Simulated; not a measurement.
# C2H9NOSi: one molecule under many settings

How do the results and run time of C2H9NOSi respond when the settings are drawn wide?

Computed with an electronic-structure code, Gaussian basis. Level: the settings change from run to run.

**1. The molecule**

An earlier PBE0-D4 in a triple-zeta def2 set relaxation fixed the geometry.

SMILES `C[Si](C)(N)O`, 14 atoms, charge 0, spin multiplicity 1.

Atoms are counted from 1 here; the program's logs count them from 0.

Bond lengths: C1–Si2 1.865 Å, C1–H6 1.093 Å, C1–H7 1.094 Å, C1–H8 1.094 Å, Si2–C3 1.865 Å, Si2–N4 1.713 Å, Si2–O5 1.661 Å, C3–H9 1.094 Å, C3–H10 1.093 Å, C3–H11 1.094 Å, N4–H12 1.008 Å, N4–H13 1.008 Å, O5–H14 0.958 Å. Angles: Si2–C1–H6 111.1°, Si2–C1–H7 110.9°, Si2–C1–H8 111.3°, H6–C1–H7 108.1°, H6–C1–H8 107.9°, H7–C1–H8 107.4°, C1–Si2–C3 111.9°, C1–Si2–N4 108.3°, C1–Si2–O5 109.4°, C3–Si2–N4 108.3°, C3–Si2–O5 109.4°, N4–Si2–O5 109.5°, Si2–C3–H9 111.3°, Si2–C3–H10 111.1°, Si2–C3–H11 110.9°, H9–C3–H10 107.9°, H9–C3–H11 107.4°, H10–C3–H11 108.1° and more.

Geometry (Å):

```mol
C2H9NOSi
  3D, bonds by distance, orders not assigned

 14 13  0  0  0  0  0  0  0  0999 V2000
   -1.2393    0.4406   -1.1028 C   0  0
    0.2688    0.1430   -0.0471 Si  0  0
    0.1480   -1.4563    0.9042 C   0  0
    0.4016    1.4284    1.0769 N   0  0
    1.6201    0.1096   -1.0131 O   0  0
   -2.1488    0.4443   -0.4974 H   0  0
   -1.1704    1.4025   -1.6184 H   0  0
   -1.3478   -0.3334   -1.8678 H   0  0
    0.1029   -2.3166    0.2304 H   0  0
   -0.7459   -1.4741    1.5321 H   0  0
    1.0199   -1.5923    1.5500 H   0  0
    1.0768    1.3639    1.8224 H   0  0
    0.3372    2.3791    0.7484 H   0  0
    1.6642   -0.5681   -1.6888 H   0  0
  1  2  8  0
  2  3  8  0
  2  4  8  0
  2  5  8  0
  1  6  8  0
  1  7  8  0
  1  8  8  0
  3  9  8  0
  3 10  8  0
  3 11  8  0
  4 12  8  0
  4 13  8  0
  5 14  8  0
M  END
```

**2. PBE0/aug-cc-pVDZ**

Set apart from the defaults: charge +1, multiplicity 2, restricted open-shell orbitals, atoms shaken by 0.03 Å.

Input file in.yaml:

```yaml
crystal:
  periodic: [false, false, false]
  atoms:
    - {symbol: C, position_ang: [-1.208421, 0.456878, -1.083974]}
    - {symbol: Si, position_ang: [0.291015, 0.139996, -0.090312]}
    - {symbol: C, position_ang: [0.155676, -1.397820, 0.904348]}
    - {symbol: N, position_ang: [0.396885, 1.412578, 1.077719]}
    - {symbol: O, position_ang: [1.566744, 0.162876, -1.006272]}
    - {symbol: H, position_ang: [-2.134062, 0.411880, -0.489904]}
    - {symbol: H, position_ang: [-1.172925, 1.457500, -1.610063]}
    - {symbol: H, position_ang: [-1.364495, -0.337846, -1.848644]}
    - {symbol: H, position_ang: [0.097198, -2.350803, 0.297691]}
    - {symbol: H, position_ang: [-0.748891, -1.464266, 1.473125]}
    - {symbol: H, position_ang: [1.052023, -1.650916, 1.549655]}
    - {symbol: H, position_ang: [1.036347, 1.364211, 1.846609]}
    - {symbol: H, position_ang: [0.368525, 2.311687, 0.771268]}
    - {symbol: H, position_ang: [1.688204, -0.546679, -1.719709]}
basis:
  gaussian: {orbitals: aug-cc-pVDZ}
total_charge: 1
magnetization: {spin_polarized: false, initial_magnetization: 1}
hamiltonian: {xc: {name: PBE0}}
output: {forces: true}
```

Started as:

```console
dft run in.yaml --threads 4 --pin off --events-out ev --progress --plain --max-ram 10444MiB
```

Standard output (excerpt; [...] marks lines left out):

```text
Functional definition: PBE0
  name "PBE0"
  cite "Adamo & Barone, J. Chem. Phys. 110, 6158 (1999) doi:10.1063/1.478522"
  cite "Perdew, Burke & Ernzerhof, Phys. Rev. Lett. 77, 3865 (1996) doi:10.1103/PhysRevLett.77.3865"
  parent pbe
[...]
1956 factors; integrals over basis functions are off by at most 7.9e-4 eV
[...]
mean field -13618.80962059 eV, -500.4820223961 hartree, gradient 3.5e-6 eV, S^2 0.750000; 6 other end points of the search recorded, 0 dependent functions left out
[...]
reference -13618.80967476 eV, -500.4820243868 hartree; 25, 24 occupied and 175, 176 virtual orbitals, 1956 factors
Total energy: -13618.80967476 eV, -500.4820243868 hartree
Atom 0 at    -1.208421     0.456878    -1.083974 Å, force    -1.743378     0.814291    -0.948289 eV/Å
Atom 1 at     0.291015     0.139996    -0.090312 Å, force    -2.890366    -3.398089     0.225610 eV/Å
Atom 2 at     0.155676    -1.397820     0.904348 Å, force     1.598082    -2.195992    -0.120261 eV/Å
Atom 3 at     0.396885     1.412578     1.077719 Å, force     1.215839    -1.169559     1.062802 eV/Å
Atom 4 at     1.566744     0.162876    -1.006272 Å, force     3.475435    -1.052513    -3.078374 eV/Å
Atom 5 at    -2.134062     0.411880    -0.489904 Å, force     0.079225     0.206652     0.092293 eV/Å
Atom 6 at    -1.172925     1.457500    -1.610063 Å, force     0.081022    -0.831213     0.464706 eV/Å
Atom 7 at    -1.364495    -0.337846    -1.848644 Å, force     0.499383     0.247216     0.273790 eV/Å
Atom 8 at     0.097198    -2.350803     0.297691 Å, force     0.037360     0.968904    -0.016255 eV/Å
Atom 9 at    -0.748891    -1.464266     1.473125 Å, force    -0.860417     0.334031     0.803953 eV/Å
Atom 10 at     1.052023    -1.650916     1.549655 Å, force    -0.782928     0.660870    -0.375889 eV/Å
Atom 11 at     1.036347     1.364211     1.846609 Å, force     0.043012    -0.303766     1.401594 eV/Å
Atom 12 at     0.368525     2.311687     0.771268 Å, force    -0.465937     3.951698    -1.188327 eV/Å
Atom 13 at     1.688204    -0.546679    -1.719709 Å, force    -0.286332     1.767469     1.402648 eV/Å
Dipole moment:    -0.009720     0.367427     0.335932 e Å
```

Run time: 11 s. Hardware: 4 threads of AMD EPYC 9R45, shared host; peak memory 0.88 GiB.

Largest force 4.761 eV/Å.

**3. B3LYP5/def2-mTZVP**

Set apart from the defaults: charge +1, multiplicity 2, atoms shaken by 0.15 Å, a point charge of 2.00 e beside it.

Input file in.yaml:

```yaml
crystal:
  periodic: [false, false, false]
  atoms:
    - {symbol: C, position_ang: [-1.064360, 0.338389, -1.053352]}
    - {symbol: Si, position_ang: [0.148589, 0.006110, -0.156512]}
    - {symbol: C, position_ang: [-0.038178, -1.709838, 1.028666]}
    - {symbol: N, position_ang: [0.346787, 1.635448, 1.101851]}
    - {symbol: O, position_ang: [1.702895, 0.055886, -0.934562]}
    - {symbol: H, position_ang: [-2.254674, 0.513628, -0.789477]}
    - {symbol: H, position_ang: [-1.188844, 1.585702, -1.531859]}
    - {symbol: H, position_ang: [-1.148807, -0.391115, -1.912936]}
    - {symbol: H, position_ang: [0.300665, -2.168625, 0.283792]}
    - {symbol: H, position_ang: [-0.420142, -1.858275, 1.486087]}
    - {symbol: H, position_ang: [1.021460, -1.704063, 1.776272]}
    - {symbol: H, position_ang: [1.074579, 1.400994, 1.878707]}
    - {symbol: H, position_ang: [0.457884, 2.226611, 0.809426]}
    - {symbol: H, position_ang: [1.323168, -0.565712, -1.595198]}
basis:
  gaussian: {orbitals: def2-mTZVP, point_charges: [{charge: 2.00, position_ang: [6.601, -0.845, -0.910]}]}
total_charge: 1
magnetization: {spin_polarized: true, initial_magnetization: 1}
hamiltonian: {xc: {name: B3LYP5}}
output: {forces: true}
```

The command is unchanged.

Standard output (excerpt; [...] marks lines left out):

```text
Functional definition: B3LYP5
  name "B3LYP5"
  cite "Stephens, Devlin, Chabalowski & Frisch, J. Phys. Chem. 98, 11623 (1994) doi:10.1021/j100096a001"
  cite "Becke, Phys. Rev. A 38, 3098 (1988) doi:10.1103/PhysRevA.38.3098"
  cite "Lee, Yang & Parr, Phys. Rev. B 37, 785 (1988) doi:10.1103/PhysRevB.37.785"
  cite "Vosko, Wilk & Nusair, Can. J. Phys. 58, 1200 (1980) doi:10.1139/p80-159"
[...]
1224 factors; integrals over basis functions are off by at most 1.1e-3 eV
[...]
mean field -13599.73013001 eV, -499.7808640497 hartree, gradient 1.2e-5 eV, S^2 0.753526; 3 other end points of the search recorded, 0 dependent functions left out
[...]
reference -13599.73040773 eV, -499.7808742557 hartree; 25, 24 occupied and 105, 106 virtual orbitals, 1224 factors
Total energy: -13599.73040773 eV, -499.7808742557 hartree
[...]
Atom 4 at     1.702895     0.055886    -0.934562 Å, force    -2.437172    -0.820644     0.927472 eV/Å
Atom 5 at    -2.254674     0.513628    -0.789477 Å, force     2.904124    -1.337320     0.368004 eV/Å
Atom 6 at    -1.188844     1.585702    -1.531859 Å, force     1.284690    -3.567095     0.722955 eV/Å
Atom 7 at    -1.148807    -0.391115    -1.912936 Å, force    -0.012434     0.903522     0.392713 eV/Å
Atom 8 at     0.300665    -2.168625     0.283792 Å, force     1.604105    -5.500427    -5.289963 eV/Å
Atom 9 at    -0.420142    -1.858275     1.486087 Å, force   -52.468263   -19.528066    58.497231 eV/Å
Atom 10 at     1.021460    -1.704063     1.776272 Å, force    -2.345514     0.248685    -2.135809 eV/Å
Atom 11 at     1.074579     1.400994     1.878707 Å, force    -2.053933     0.985817    -1.059949 eV/Å
Atom 12 at     0.457884     2.226611     0.809426 Å, force     8.274787    48.000281   -22.836944 eV/Å
Atom 13 at     1.323168    -0.565712    -1.595198 Å, force     1.463352     0.157455    -1.039190 eV/Å
Dipole moment:    -0.705184     0.613220     0.227294 e Å
```

It took 1.8 s on 4 threads of AMD EPYC 9R45, shared host; peak memory 0.39 GiB.

Largest force 80.970 eV/Å, ⟨S²⟩ 0.754.

**4. B2GP-PLYP/aug-cc-pVDZ**

Options: high accuracy.

Input file in.yaml:

```yaml
crystal:
  periodic: [false, false, false]
  atoms:
    - {symbol: C, position_ang: [-1.239344, 0.440640, -1.102751]}
    - {symbol: Si, position_ang: [0.268814, 0.142982, -0.047140]}
    - {symbol: C, position_ang: [0.147996, -1.456319, 0.904176]}
    - {symbol: N, position_ang: [0.401584, 1.428386, 1.076854]}
    - {symbol: O, position_ang: [1.620051, 0.109598, -1.013143]}
    - {symbol: H, position_ang: [-2.148794, 0.444308, -0.497362]}
    - {symbol: H, position_ang: [-1.170358, 1.402494, -1.618401]}
    - {symbol: H, position_ang: [-1.347834, -0.333399, -1.867758]}
    - {symbol: H, position_ang: [0.102859, -2.316616, 0.230400]}
    - {symbol: H, position_ang: [-0.745873, -1.474117, 1.532098]}
    - {symbol: H, position_ang: [1.019908, -1.592330, 1.550007]}
    - {symbol: H, position_ang: [1.076809, 1.363902, 1.822368]}
    - {symbol: H, position_ang: [0.337158, 2.379123, 0.748373]}
    - {symbol: H, position_ang: [1.664225, -0.568052, -1.688821]}
basis:
  gaussian: {orbitals: aug-cc-pVDZ}
hamiltonian: {xc: {name: B2GP-PLYP}}
accuracy: high
```

Launched as before.

Standard output (excerpt; [...] marks lines left out):

```text
Functional definition: B2GP-PLYP
  name "B2GP-PLYP"
  cite "Karton, Tarnopolsky, Lamère, Schatz & Martin, J. Phys. Chem. A 112, 12868 (2008) doi:10.1021/jp801805p"
  cite "Becke, Phys. Rev. A 38, 3098 (1988) doi:10.1103/PhysRevA.38.3098"
  cite "Lee, Yang & Parr, Phys. Rev. B 37, 785 (1988) doi:10.1103/PhysRevB.37.785"
[...]
3936 factors; integrals over basis functions are off by at most 3.9e-9 eV
[...]
mean field -13618.44841040 eV, -500.4687481665 hartree, gradient 1.5e-8 eV, S^2 0.000000; 0 other end points of the search recorded, 0 dependent functions left out
9 core orbitals not correlated: weight in the atoms' cores, before any rotation towards them, 1.000 or more for the frozen orbitals, at most 0.000 for the correlated occupied ones
reference -13618.44844375 eV, -500.4687493920 hartree; 16, 16 occupied and 175, 175 virtual orbitals, 3936 factors
second order -24.96365587 eV of doubles, -0.00000000 eV of singles
Total energy: -13627.43535986 eV, -500.7990124676 hartree
```

It took 6.5 s on 4 threads of AMD EPYC 9R45, shared host; peak memory 1.3 GiB.

**5. SPW92/ANO-RCC-VTZP**

This run has the search for lower states set to light.

Edit in.yaml of step 4 so:

```diff
@@ -18,4 +18,4 @@
 basis:
-  gaussian: {orbitals: aug-cc-pVDZ}
-hamiltonian: {xc: {name: B2GP-PLYP}}
-accuracy: high
+  gaussian: {orbitals: ANO-RCC-VTZP}
+hamiltonian: {xc: {name: SPW92}}
+scf: {lower_state_search: light}
```

Same command.

Standard output:

```text
Functional definition: SPW92
  name "SPW92"
  cite "Dirac, Proc. Camb. Phil. Soc. 26, 376 (1930) doi:10.1017/S0305004100016108"
  cite "Slater, Phys. Rev. 81, 385 (1951) doi:10.1103/PhysRev.81.385"
  cite "Perdew & Wang, Phys. Rev. B 45, 13244 (1992) doi:10.1103/PhysRevB.45.13244"
  exchange = slater_x
  correlation = pw_c
1747 factors; their error is unknown
mean field evaluation 1: about -13552.1383 eV, gradient 1.2e2 eV
mean field evaluation 2: about -13459.2098 eV, gradient 2.1e2 eV
mean field evaluation 4: about -13580.2455 eV, gradient 2.2e1 eV
mean field evaluation 8: about -13581.3247 eV, gradient 2.3e-1 eV
mean field evaluation 16: about -13581.2785 eV, gradient 2.6e-4 eV
mean field -13581.27853347 eV, -499.1027803837 hartree, gradient 2.4e-5 eV, S^2 0.000000; 0 other end points of the search recorded, 0 dependent functions left out
reference -13581.27861254 eV, -499.1027832897 hartree; 25, 25 occupied and 255, 255 virtual orbitals, 1747 factors
Total energy: -13581.27861254 eV, -499.1027832897 hartree
Relativity: scalar
```

Wall time 1.6 s (4 threads of AMD EPYC 9R45, shared host); peak memory 0.56 GiB.

(Part 1 of 2 ends here.)
